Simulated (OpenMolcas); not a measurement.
# GaHCl2O (SMILES [OH][Ga]([Cl])[Cl]): a chain of runs, part 3 of 3

OpenMolcas 26.06. Earlier steps stand in the parts before.

**6. The energy along one coordinate at MC-PDFT[tPBE](2,2)/ANO-R1 (sfX2C, RICD fitting) (run 5)**

File step5.inp:

```
* Cl2GaHO MC-PDFT
>>> COPY $CurrDir/step2.RasOrb $Project.RasOrb
>>> ForEach K in (1, 2, 3, 4, 5, 6, 7, 8, 9)

&GATEWAY
  COORD=$CurrDir/point$K.xyz
  BASIS=ANO-R1
  GROUP=NoSym
  RICD

&SEWARD

&RASSCF
  FILEORB=$Project.RasOrb
  SPIN=1
  NACTEL=2 0 0
  INACTIVE=36
  RAS2=2
  ORBLISTING=Nothing

&MCPDFT
  KSDFT=T:PBE
>>> EndDo
```

The run is started by

```bash
$ export MOLCAS_MEM=1860
$ pymolcas step5.inp > step5.log
```

Standard output:

```text
--- Start Module: gateway ---

                                              &GATEWAY

                       available to each process: 1.9 GB of memory, 1 thread

++    Symmetry information:
      ---------------------

                    Character Table for C1

                             E
                    a        1  x, y, xy, Rz, z, xz, Ry, yz, Rx, I
--

++    Basis set information:
      ----------------------

      Basis set label: O.ANO-R...3S2P1D.

      Electronic valence basis set:
      ------------------
      Associated Effective Charge   8.000000 au
      Associated Actual Charge      8.000000 au
      Nuclear Model: Finite nucleus - Gaussian distribution
        Gaussian exponent, Xi/bohr**(-2):  5.86314E+08

      Shell  nPrim  nBasis  Cartesian Spherical Contaminant
         s      13       3        X
         p       8       2        X
         d       4       1                 X

      Basis set label: GA.ANO-R...5S4P3D1F.

      Electronic valence basis set:
      ------------------
      Associated Effective Charge  31.000000 au
      Associated Actual Charge     31.000000 au
      Nuclear Model: Finite nucleus - Gaussian distribution
        Gaussian exponent, Xi/bohr**(-2):  2.62670E+08

      Shell  nPrim  nBasis  Cartesian Spherical Contaminant
         s      20       5        X
         p      15       4        X
         d       9       3                 X
         f       6       1                 X

      Basis set label: CL.ANO-R...4S3P1D.

      Electronic valence basis set:
      ------------------
      Associated Effective Charge  17.000000 au
      Associated Actual Charge     17.000000 au
      Nuclear Model: Finite nucleus - Gaussian distribution
        Gaussian exponent, Xi/bohr**(-2):  3.84638E+08

      Shell  nPrim  nBasis  Cartesian Spherical Contaminant
         s      17       4        X
         p      11       3        X
         d       7       1                 X

      Basis set label: H.ANO-R...2S1P.

      Electronic valence basis set:
      ------------------
      Associated Effective Charge   1.000000 au
      Associated Actual Charge      1.000000 au
      Nuclear Model: Finite nucleus - Gaussian distribution
        Gaussian exponent, Xi/bohr**(-2):  2.12482E+09

      Shell  nPrim  nBasis  Cartesian Spherical Contaminant
         s       7       2        X
         p       4       1        X
--

++    Molecular structure info:
      -------------------------

                    ************************************************
                    **** Cartesian Coordinates / bohr, angstrom ****
                    ************************************************

     Center  Label                x              y              z                     x              y              z
        1      O1               0.742403       2.325060       0.654117              0.392863       1.230369       0.346144
        2      GA2              0.485401      -0.980260       0.296770              0.256863      -0.518731       0.157044
        3      CL3              2.834589      -3.089513       1.998763              1.500000      -1.634900       1.057700
        4      CL4             -2.399077      -2.571031      -1.994712             -1.269537      -1.360531      -1.055556
        5      H5              -0.523146       3.237420      -0.275439             -0.276837       1.713169      -0.145756

                    ***************************************
                    *    InterNuclear Distances / bohr    *
                    ***************************************

               1 O1            2 GA2           3 CL3           4 CL4           5 H5
    1 O1       0.000000
    2 GA2      3.334500        0.000000
    3 CL3      5.958433        3.586700        0.000000
    4 CL4      6.391941        4.012687        6.603630        0.000000
    5 H5       1.816065        4.374176        7.515083        6.341382        0.000000

                    *******************************************
                    *    InterNuclear Distances / angstrom    *
                    *******************************************

               1 O1            2 GA2           3 CL3           4 CL4           5 H5
    1 O1       0.000000
    2 GA2      1.764541        0.000000
    3 CL3      3.153067        1.898000        0.000000
    4 CL4      3.382469        2.123422        3.494491        0.000000
    5 H5       0.961020        2.314714        3.976811        3.355715        0.000000
--

            Nuclear Potential Energy            456.93962955 au

--- Stop Module: gateway /rc=_RC_ALL_IS_WELL_ ---
--- Module gateway spent 2 seconds ---

--- Start Module: seward ---

                                              &SEWARD

                       available to each process: 1.9 GB of memory, 1 thread

               SEWARD will generate:
                  Multipole Moment integrals up to order  2
                  Kinetic Energy integrals
                  Nuclear Attraction integrals (finite nuclei - Gaussian type)
                  One-Electron Hamiltonian integrals
                  Velocity integrals
                  Relativistic X2C integrals
                  Orbital angular momentum around (  0.3852  -1.4439   0.1975 )
                  Velocity quadrupole around (  0.3852  -1.4439   0.1975 )
                  Atomic mean-field integrals
                  RI decomposed two-electron repulsion integrals stored Cholesky style
                   - acCD auxiliary basis
                   - CD Threshold:   1.00E-04

[... 113 lines left out ...]
      Convergence after 17 iterations
[... 12 lines left out ...]
      conf/sym  11     Coeff  Weight
[... 14 lines left out ...]
      RASSCF energy for state  1                  -2939.75996473
[... 42 lines left out ...]
      Dipole Moment (debye):
[... 125 lines left out ...]
      Wave function energy weight                0.00
[... 243 lines left out ...]
      Nuclear repulsion energy =  438.70396185
[... 90 lines left out ...]
      printout of CI-coefficients larger than  0.05 for root  1
[... 9 lines left out ...]
      *                                                    Final results                                                     *
[... 19 lines left out ...]
::    RASSCF root number  1 Total energy:  -2939.78362800
[... 99 lines left out ...]
      Spin density orbitals for root   1 are written to the SPDORB.1 file
[... 117 lines left out ...]
      Total MCPDFT energy for state   1                                 -2942.46200158
[... 261 lines left out ...]
      Convergence after 21 iterations
[... 12 lines left out ...]
      conf/sym  11     Coeff  Weight
[... 14 lines left out ...]
      RASSCF energy for state  1                  -2939.77500707
[... 42 lines left out ...]
      Dipole Moment (debye):
[... 125 lines left out ...]
      Wave function energy weight                0.00
[... 243 lines left out ...]
      Nuclear repulsion energy =  404.62430012
[... 90 lines left out ...]
      printout of CI-coefficients larger than  0.05 for root  1
[... 9 lines left out ...]
      *                                                    Final results                                                     *
[... 19 lines left out ...]
::    RASSCF root number  1 Total energy:  -2939.74266937
[... 100 lines left out ...]
      Spin density orbitals for root   1 are written to the SPDORB.1 file
[... 117 lines left out ...]
      Total MCPDFT energy for state   1                                 -2942.41875359
[... 261 lines left out ...]
      Convergence after 13 iterations
[... 12 lines left out ...]
      conf/sym  11     Coeff  Weight
[... 14 lines left out ...]
      RASSCF energy for state  1                  -2939.69952416
[... 42 lines left out ...]
      Dipole Moment (debye):
[... 126 lines left out ...]
      Wave function energy weight                0.00
[... 243 lines left out ...]
      Nuclear repulsion energy =  366.37310926
[... 90 lines left out ...]
      printout of CI-coefficients larger than  0.05 for root  1
[... 9 lines left out ...]
      *                                                    Final results                                                     *
[... 19 lines left out ...]
::    RASSCF root number  1 Total energy:  -2939.66633111
[... 100 lines left out ...]
      Spin density orbitals for root   1 are written to the SPDORB.1 file
[... 117 lines left out ...]
      Total MCPDFT energy for state   1                                 -2942.33246253
[... 261 lines left out ...]
      Convergence after 10 iterations
[... 12 lines left out ...]
      conf/sym  11     Coeff  Weight
[... 14 lines left out ...]
      RASSCF energy for state  1                  -2939.65321484
[... 42 lines left out ...]
      Dipole Moment (debye):
[... 126 lines left out ...]
      Wave function energy weight                0.00
[... 243 lines left out ...]
      Nuclear repulsion energy =  333.17266394
[... 90 lines left out ...]
      printout of CI-coefficients larger than  0.05 for root  1
[... 9 lines left out ...]
      *                                                    Final results                                                     *
[... 19 lines left out ...]
::    RASSCF root number  1 Total energy:  -2939.65032026
[... 100 lines left out ...]
      Spin density orbitals for root   1 are written to the SPDORB.1 file
[... 117 lines left out ...]
      Total MCPDFT energy for state   1                                 -2942.30357914
[... 263 lines left out ...]
      Convergence after  7 iterations
[... 12 lines left out ...]
      conf/sym  11     Coeff  Weight
[... 14 lines left out ...]
      RASSCF energy for state  1                  -2939.65001102
[... 42 lines left out ...]
      Dipole Moment (debye):
[... 43 lines left out ...]
      NBO located      0.999 non-bonded electrons on atom GA2
      NBO located      0.999 non-bonded electrons on atom GA2
      NBO located      1.000 non-bonded electrons on atom GA2
      NBO located      0.999 non-bonded electrons on atom GA2
      NBO located      0.999 non-bonded electrons on atom GA2
      NBO located      1.000 non-bonded electrons on atom GA2
      NBO located      1.000 non-bonded electrons on atom GA2
      NBO located      1.000 non-bonded electrons on atom GA2
      NBO located      1.000 non-bonded electrons on atom GA2
      NBO located      1.001 non-bonded electrons on atom CL3
      NBO located      1.000 non-bonded electrons on atom CL3
      NBO located      1.000 non-bonded electrons on atom CL3
      NBO located      1.000 non-bonded electrons on atom CL3
      NBO located      1.000 non-bonded electrons on atom CL3
      NBO located      1.000 non-bonded electrons on atom CL3
      NBO located      0.999 non-bonded electrons on atom CL4
      NBO located      1.000 non-bonded electrons on atom CL4
      NBO located      1.000 non-bonded electrons on atom CL4
      NBO located      1.000 non-bonded electrons on atom CL4
      NBO located      1.000 non-bonded electrons on atom CL4
      The remaining   11.987 electrons are to be considered as diffuse
--

--

      Average orbitals are written to the RASORB file
      Natural orbitals for root   1 are written to the RASORB.1 file
      Spin density orbitals for root   1 are written to the SPDORB.1 file

--- Stop Module: rasscf /rc=_RC_ALL_IS_WELL_ ---
--- Module rasscf spent 2 seconds ---

--- Start Module: mcpdft ---

                                              &MCPDFT

                       available to each process: 1.9 GB of memory, 1 thread

 ###############################################################################
 ###    WARNING: Deprecation warning: KSDF should be replaced                ###
 ###    with FUNC keyword                                                    ###
 ###############################################################################

++    Wave function specifications:
      -----------------------------

      Number of closed shell electrons          72
      Number of electrons in active shells       2
      Max number of holes in RAS1 space          0
      Max nr of electrons in RAS3 space          0
      Number of inactive orbitals               36
      Number of active orbitals                  2
      Number of secondary orbitals              56
      Spin quantum number                      0.0
      State symmetry                             1
      Number of CSFs                             3
      Number of RASSCF root(s) available         1
--

++    Orbital specifications:
      -----------------------

      Symmetry species                           1
                                                 a
      Frozen orbitals                            0
      Inactive orbitals                         36
      Active orbitals                            2
      RAS1 orbitals                              0
      RAS2 orbitals                              2
      RAS3 orbitals                              0
      Secondary orbitals                        56
      Deleted orbitals                           0
      Number of basis functions                 94
--

++    MCPDFT specifications:
      ----------------------

      Cholesky decomposition                     On
      Type of calculation                        MC-PDFT
      On-Top Functional                          T:PBE
      Exchange scaling factor                    1.00
      Correlation scaling factor                 1.00
      Wave function energy weight                0.00
--

      Numerical integration parameters
      --------------------------------
      Radial quadrature type:                         MHL
      Size of radial grid:                            75
      Lebedev angular grid:                           29
      Angular grid pruned with the crowding factor:  3.00E+00
                                 and fading factor:  6.00E+00
      Screening threshold for integral computation:   1.00E-11
      Radial quadrature accuracy:                     1.00E-25
      Maximum batch size:                             128
      AO values are stored on disk

++    DFT functional specifications:
      ------------------------------
      Using Libxc version: 6.2.2
      Please cite the following reference:
      S. Lehtola, C. Steigemann, M. J.T. Oliveira, and M. A.L. Marques.,  SoftwareX 7, 1–5 (2018) doi:10.1016/j.softx.2017.11.002

      * Perdew, Burke & Ernzerhof
        - J. P. Perdew, K. Burke, and M. Ernzerhof.,  Phys. Rev. Lett. 77, 3865 (1996) doi:10.1103/PhysRevLett.77.3865
        - J. P. Perdew, K. Burke, and M. Ernzerhof.,  Phys. Rev. Lett. 78, 1396 (1997) doi:10.1103/PhysRevLett.78.1396
      * Perdew, Burke & Ernzerhof
        - J. P. Perdew, K. Burke, and M. Ernzerhof.,  Phys. Rev. Lett. 77, 3865 (1996) doi:10.1103/PhysRevLett.77.3865
        - J. P. Perdew, K. Burke, and M. Ernzerhof.,  Phys. Rev. Lett. 78, 1396 (1997) doi:10.1103/PhysRevLett.78.1396
--
   File JOBOLD not found -- use JOBIPH.
      The MO-coefficients are taken from the file:
      JOBIPH
 Reference MC-SCF energies taken from JOBIPH

++    MC-PDFT RESULTS, STATE 0001
      ---------------------------

      MCSCF reference energy                                            -2939.65001102

      Integrated total density:                                                 74.000
      Integrated alpha density before functional transformation:                37.000
      Integrated  beta density before functional transformation:                37.000
      Integrated alpha density  after functional transformation:                37.998
      Integrated  beta density  after functional transformation:                36.002
      Integrated alpha tau     before functional transformation:                 0.000
      Integrated  beta tau     before functional transformation:                 0.000
      Integrated alpha tau      after functional transformation:                 0.000
      Integrated  beta tau      after functional transformation:                 0.000
      NOTE:
      Densities after transformation are intermediate quantities
      and should not be interpreted as real spin densities

      Exchange energy scaling factor                                          1.000000
      Correlation energy scaling factor                                       1.000000

      Integrated alpha exchange energy                                      -69.606223
      Integrated beta  exchange energy                                      -68.666465
      Integrated  correlation   energy                                       -3.093797

      Nuclear Repulsion energy                                            316.16047369
      CASSCF contribution energy                                        -2800.93653534
      On-top energy                                                      -141.36648566

      Total MCPDFT energy for state   1                                 -2942.30302100
--

::    MCPDFT root number  1 Total energy:  -2942.30302100

--- Stop Module: mcpdft /rc=_RC_ALL_IS_WELL_ ---
--- Module mcpdft spent 1 second ---

>>> END FOREACH

.##################.
.# Happy landing! #.
.##################.

    Timing: Wall=106.92 User=99.70 System=7.00
```

Wall time 1.8 min (1 thread of Arm Neoverse V2, shared host); peak memory 0.15 GiB.

The scan, from its lowest point:

```csv
Cl3–Ga2 (Å),energy (kJ/mol)
1.898,52.6
2.109,0.0
2.320,27.2
2.637,113.5
3.058,230.1
3.586,340.1
4.218,400.9
5.062,415.9
6.328,417.4
```

**7. What came out**

This closing draws on all 3 parts.

| quantity | value |
| --- | --- |
| run 1, HF/ANO-R0: total energy | -2939.35760 Eh |
| run 1, HF/ANO-R0: dipole moment | 2.17 D |
| run 1, HF/ANO-R0: HOMO energy | -11.38 eV |
| run 1, HF/ANO-R0: LUMO energy | 2.15 eV |
| run 1, HF/ANO-R0: HOMO–LUMO gap | 13.53 eV |
| run 2, CASSCF(2,2)/ANO-R1: total energy | -2939.78363 Eh |
| run 2, CASSCF(2,2)/ANO-R1: dipole moment (CASSCF density) | 1.43 D |
| run 3, CASPT2(2,2)/ANO-R1: lowest energy of the scan | -2940.69156 Eh |
| run 4, SC-NEVPT2(2,2)/ANO-R1: lowest energy of the scan | -2940.68395 Eh |
| run 5, MC-PDFT[tPBE](2,2)/ANO-R1: lowest energy of the scan | -2942.46200 Eh |

In words: Mulliken charges (run 1, HF/ANO-R0) run from -0.53 on O1 to +0.78 on Ga2. Mulliken charges (run 2, CASSCF(2,2)/ANO-R1) run from -0.58 on O1 to +0.90 on Ga2; they depend strongly on the basis.
